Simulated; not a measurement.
# CH2AsNO: a spread of methods and bases, part 2 of 2

Gaussian basis; the settings change from run to run. The steps go on from the part before.

## Step 7: B97M-V/def2-mTZVPP

Options: the search for lower states set to full.

File in.yaml:

```yaml
crystal:
  periodic: [false, false, false]
  atoms:
    - {symbol: C, position_ang: [0.358461, -0.318768, -0.736950]}
    - {symbol: N, position_ang: [0.206144, 0.946020, -0.611771]}
    - {symbol: As, position_ang: [-1.061861, 0.551873, 0.727434]}
    - {symbol: O, position_ang: [-0.345633, -1.082617, 0.119263]}
    - {symbol: H, position_ang: [0.991561, -0.829301, -1.464405]}
    - {symbol: H, position_ang: [-0.106673, 0.668794, 1.920330]}
basis:
  gaussian: {orbitals: def2-mTZVPP}
hamiltonian: {xc: {name: B97M-V}}
scf: {lower_state_search: full}
```

On the command line:

```bash
> dft run in.yaml --threads 2 --pin off --events-out ev --progress --plain --max-ram 4352MiB
```

The log of the run:

```text
Functional definition: B97M-V
  name "B97M-V"
  cite "Mardirossian & Head-Gordon, J. Chem. Phys. 142, 074111 (2015) doi:10.1063/1.4907719"
  cite "Becke, J. Chem. Phys. 107, 8554 (1997) doi:10.1063/1.475007"
  cite "Vydrov & Van Voorhis, J. Chem. Phys. 133, 244103 (2010) doi:10.1063/1.3521275"
  # Of w^i u^j: cxij and so on, Table III.
  parameter cx00 = 1.000
  parameter cx01 = 1.308
  parameter cx02 = 1.901
  parameter cx10 = 0.416
  parameter cx11 = 3.070
  parameter css00 = 1.000
  parameter css02 = -1.855
  parameter css10 = -5.668
  parameter css32 = -20.497
  parameter css42 = -20.364
  parameter cos00 = 1.000
  parameter cos01 = 1.573
  parameter cos03 = -6.298
  parameter cos10 = 2.535
  parameter cos32 = -6.427
  parameter b = 6.0
  parameter c = 0.01
  gx(w, u) = cx00 + cx01*u + cx02*u^2 + (cx10 + cx11*u)*w
  gss(w, u) = css00 + css02*u^2 + css10*w + (css32*w^3 + css42*w^4)*u^2
  gos(w, u) = cos00 + cos01*u + cos03*u^3 + cos10*w + cos32*w^3*u^2
  exchange = spin_sum(e_x_unif_s*gx(b97_w, b97_u_x))
  correlation = spin_sum(e_c_pw_mod_same_spin*gss(b97_w, b97_u_same))
      + integral(e_c_pw_mod_opposite_spin*gos(b97_w_opposite, b97_u_opposite)) + vv10(b, c)
963 factors; their error is unknown
mean field evaluation 1: about -65427.1675 eV, gradient 6.6e1 eV
mean field evaluation 2: about -65338.3977 eV, gradient 1.7e2 eV
mean field evaluation 4: about -65435.3200 eV, gradient 2.0e1 eV
mean field evaluation 8: about -65436.1519 eV, gradient 2.1e-1 eV
mean field evaluation 16: about -65436.1379 eV, gradient 2.9e-4 eV
mean field -65436.13786036 eV, -2404.7337121611 hartree, gradient 4.9e-5 eV, S^2 0.000000; 0 other end points of the search recorded, 0 dependent functions left out
reference -65436.13790029 eV, -2404.7337136284 hartree; 28, 28 occupied and 85, 85 virtual orbitals, 963 factors
Total energy: -65436.13790029 eV, -2404.7337136284 hartree
```

Wall time 6 s (2 threads of Arm Neoverse V2, shared host).

## Step 8: revPBE/aug-pcseg-2

Options: atoms shaken by 0.15 Å, density fitting with cc-pVTZ-jkfit, the search for lower states set to light.

File in.yaml:

```yaml
crystal:
  periodic: [false, false, false]
  atoms:
    - {symbol: C, position_ang: [0.374998, -0.517323, -0.814312]}
    - {symbol: N, position_ang: [0.500690, 1.029085, -0.651192]}
    - {symbol: As, position_ang: [-1.068482, 0.436757, 0.647035]}
    - {symbol: O, position_ang: [-0.373528, -1.121308, 0.105611]}
    - {symbol: H, position_ang: [1.009985, -0.546813, -1.434374]}
    - {symbol: H, position_ang: [-0.199953, 0.807627, 1.924174]}
basis:
  gaussian: {orbitals: aug-pcseg-2, fitting: {mean_field: cc-pVTZ-jkfit}}
hamiltonian: {xc: {name: revPBE}}
scf: {lower_state_search: light}
output: {forces: true}
```

Launched as before.

The log of the run:

```text
Functional definition: revPBE
  name "revPBE"
  cite "Zhang & Yang, Phys. Rev. Lett. 80, 890 (1998) doi:10.1103/PhysRevLett.80.890"
  cite "Perdew, Burke & Ernzerhof, Phys. Rev. Lett. 77, 3865 (1996) doi:10.1103/PhysRevLett.77.3865"
  parameter kappa = 1.245
  parameter beta = 0.06672455060314922
  exchange = pbe_x(kappa = kappa, mu = beta*pi^2/3)
  correlation = pbe_c(beta = beta)
504 factors; integrals over basis functions are off by at most 8.2e-1 eV
mean field evaluation 1: about -65429.6026 eV, gradient 6.9e1 eV
mean field evaluation 2: about -65259.5136 eV, gradient 1.9e2 eV
mean field evaluation 4: about -65436.4047 eV, gradient 4.3e1 eV
mean field evaluation 8: about -65440.4187 eV, gradient 8.7e-1 eV
mean field evaluation 16: about -65440.4213 eV, gradient 1.5e-4 eV
mean field -65440.42133549 eV, -2404.8911269686 hartree, gradient 5.1e-5 eV, S^2 0.000000; 0 other end points of the search recorded, 0 dependent functions left out
the calculation of the forces begins
reference -65440.42140806 eV, -2404.8911296353 hartree; 28, 28 occupied and 215, 215 virtual orbitals, 504 factors
Total energy: -65440.42140806 eV, -2404.8911296353 hartree
Atom 0 at     0.374998    -0.517323    -0.814312 Å, force    -6.708024     9.021116     9.280670 eV/Å
Atom 1 at     0.500690     1.029085    -0.651192 Å, force    -3.241131    -5.941384     1.074211 eV/Å
Atom 2 at    -1.068482     0.436757     0.647035 Å, force     0.144288     3.692227     0.404284 eV/Å
Atom 3 at    -0.373528    -1.121308     0.105611 Å, force     1.298702    -2.508459    -1.346969 eV/Å
Atom 4 at     1.009985    -0.546813    -1.434374 Å, force     8.709523    -3.667659    -9.134109 eV/Å
Atom 5 at    -0.199953     0.807627     1.924174 Å, force    -0.203358    -0.595841    -0.278087 eV/Å
Dipole moment:    -0.190456    -0.242018     0.186956 e Å
```

It took 3.2 s on 2 threads of Arm Neoverse V2, shared host; peak memory 0.29 GiB.

Largest force 14.578 eV/Å, dipole 1.73 D.

## Step 9: r2SCAN/6-31G*

This run has atoms shaken by 0.15 Å.

File in.yaml:

```yaml
crystal:
  periodic: [false, false, false]
  atoms:
    - {symbol: C, position_ang: [0.501423, -0.147338, -0.623737]}
    - {symbol: N, position_ang: [0.062117, 1.167776, -0.767966]}
    - {symbol: As, position_ang: [-0.973674, 0.445989, 0.655302]}
    - {symbol: O, position_ang: [-0.388952, -1.028360, 0.115819]}
    - {symbol: H, position_ang: [0.858824, -0.638493, -1.474461]}
    - {symbol: H, position_ang: [-0.211792, 0.755988, 1.804528]}
basis:
  gaussian: {orbitals: "6-31G*"}
hamiltonian: {xc: {name: r2SCAN}}
output: {forces: true}
```

Launched as before.

The log of the run:

```text
Functional definition: r2SCAN
  name "r2SCAN"
  cite "Furness, Kaplan, Ning, Perdew & Sun, J. Phys. Chem. Lett. 11, 8208 (2020) doi:10.1021/acs.jpclett.0c02405"
  cite "Furness, Kaplan, Ning, Perdew & Sun, J. Phys. Chem. Lett. 11, 9248 (2020) doi:10.1021/acs.jpclett.0c03077"
  parent r2scan
  parameter k0 = 0.174
  parameter k1 = 0.065
  parameter a1 = 4.9479
  exchange = r2scan_x(k0 = k0, k1 = k1, a1 = a1)
  correlation = r2scan_c
933 factors; their error is unknown
mean field evaluation 1: about -65428.7671 eV, gradient 5.0e1 eV
mean field evaluation 2: about -65409.0772 eV, gradient 9.8e1 eV
mean field evaluation 4: about -65433.4114 eV, gradient 1.0e1 eV
mean field evaluation 8: about -65433.6084 eV, gradient 4.6e-2 eV
mean field evaluation 16: about -65433.5198 eV, gradient 1.3e-4 eV
mean field -65433.51982852 eV, -2404.6375012654 hartree, gradient 4.5e-6 eV, S^2 0.000000; 0 other end points of the search recorded, 0 dependent functions left out
the calculation of the forces begins
reference -65433.51983562 eV, -2404.6375015262 hartree; 28, 28 occupied and 56, 56 virtual orbitals, 933 factors
Total energy: -65433.51983562 eV, -2404.6375015262 hartree
Atom 0 at     0.501423    -0.147338    -0.623737 Å, force    -2.876079     2.311566    -3.162695 eV/Å
Atom 1 at     0.062117     1.167776    -0.767966 Å, force     2.322176    -4.484862     2.693767 eV/Å
Atom 2 at    -0.973674     0.445989     0.655302 Å, force    -7.698878     5.216615     0.885061 eV/Å
Atom 3 at    -0.388952    -1.028360     0.115819 Å, force     4.432002    -2.371745    -1.298086 eV/Å
Atom 4 at     0.858824    -0.638493    -1.474461 Å, force     1.711606    -1.139571    -1.192465 eV/Å
Atom 5 at    -0.211792     0.755988     1.804528 Å, force     2.109174     0.467997     2.074418 eV/Å
Dipole moment:     0.125215    -0.147390     0.193258 e Å
```

Run time: 2 s. Hardware: 2 threads of Arm Neoverse V2, shared host.

Largest force 9.342 eV/Å, dipole 1.31 D.

## Step 10: MP2/aug-pcseg-2

Options: multiplicity 3, correlated electrons set to outside_noble_gas, the search for lower states set to light.

File in.yaml:

```yaml
crystal:
  periodic: [false, false, false]
  atoms:
    - {symbol: C, position_ang: [0.358461, -0.318768, -0.736950]}
    - {symbol: N, position_ang: [0.206144, 0.946020, -0.611771]}
    - {symbol: As, position_ang: [-1.061861, 0.551873, 0.727434]}
    - {symbol: O, position_ang: [-0.345633, -1.082617, 0.119263]}
    - {symbol: H, position_ang: [0.991561, -0.829301, -1.464405]}
    - {symbol: H, position_ang: [-0.106673, 0.668794, 1.920330]}
basis:
  gaussian: {orbitals: aug-pcseg-2}
magnetization: {spin_polarized: true, initial_magnetization: 2}
hamiltonian: {xc: {name: HF}}
correlation: {method: mp2, electrons: outside_noble_gas}
scf: {lower_state_search: light}
```

Same command.

The log of the run:

```text
Functional definition: HF
  name "HF"
  cite "Fock, Z. Phys. 61, 126 (1930) doi:10.1007/BF01340294"
  parent pbe
  exchange = exact_x
  correlation = 0
1534 factors; integrals over basis functions are off by at most 8.6e-4 eV
mean field evaluation 1: about -65369.4198 eV, gradient 3.0e1 eV
mean field evaluation 2: about -65369.4245 eV, gradient 3.0e1 eV
mean field evaluation 4: about -65373.6937 eV, gradient 3.2e0 eV
mean field evaluation 8: about -65373.8689 eV, gradient 2.7e-1 eV
mean field evaluation 16: about -65373.8777 eV, gradient 1.5e-6 eV
mean field evaluation 32: about -65373.8742 eV, gradient 3.4e-1 eV
mean field evaluation 64: about -65373.8698 eV, gradient 6.5e-1 eV
mean field evaluation 96: about -65373.8777 eV, gradient 1.0e-4 eV
mean field -65373.87772330 eV, -2402.4456943253 hartree, gradient 1.5e-6 eV, S^2 2.029416; 9 other end points of the search recorded, 0 dependent functions left out
17 core orbitals not correlated: weight in the atoms' cores, before any rotation towards them, 1.000 or more for the frozen orbitals, at most 0.000 for the correlated occupied ones
reference -65373.87772330 eV, -2402.4456943253 hartree; 12, 10 occupied and 214, 216 virtual orbitals, 1534 factors
second order -19.20237828 eV of doubles, -0.00000000 eV of singles
Total energy: -65393.08010158 eV, -2403.1513687114 hartree
```

Run time: 44 s. Hardware: 2 threads of Arm Neoverse V2, shared host; peak memory 0.8 GiB.

⟨S²⟩ 2.029.

## Step 11: All runs side by side

```
              level  charge  multiplicity  geometry  functions  energy (eV)   time
    wB97/cc-pVTZ-DK       0             1   relaxed        161   -66133.436    6 s
    revPBE0/cc-pVDZ       0             1   relaxed         79   -65439.868  1.6 s
     r2SCAN/pcseg-2       0             1    shaken        161   -65445.259   15 s
  B3LYP/aug-cc-pVTZ       0             1   relaxed        243   -65982.743  4.8 s
wB97M-V/aug-cc-pVDZ       1             2   relaxed        123   -65431.565   55 s
 B97M-V/def2-mTZVPP       0             1   relaxed        113   -65436.138    6 s
 revPBE/aug-pcseg-2       0             1    shaken        243   -65440.421  3.2 s
      r2SCAN/6-31G*       0             1    shaken         84   -65433.520    2 s
    MP2/aug-pcseg-2       0             3   relaxed        243   -65393.080   44 s
```

## Step 12: Outcome

What follows sums up all 2 parts.

```
                                         quantity                      value
                                             runs                          9
                                         quickest     revPBE0/cc-pVDZ, 1.6 s
                                          slowest  wB97M-V/aug-cc-pVDZ, 55 s
spread of total energies, same state and geometry                   697.3 eV
                  dipole, same state and geometry             1.22 to 1.33 D
```

**Reading.** wB97M-V/aug-cc-pVDZ took 35 times as long as revPBE0/cc-pVDZ. The jobs differ in tasks and options as well as level. The totals spread over 697 eV; they can't be compared across methods or bases. Some of these runs are scalar-relativistic and others not, which shifts the totals of all-electron atoms past neon by eV; core potentials, where a basis has them, take the core out of the total altogether. At the PBE0-D4/def2-TZVP geometry and in the same state, runs without warnings or point charges leave forces up to 0.83 eV/Å (revPBE0/cc-pVDZ), against 14.6 eV/Å where the atoms were moved.
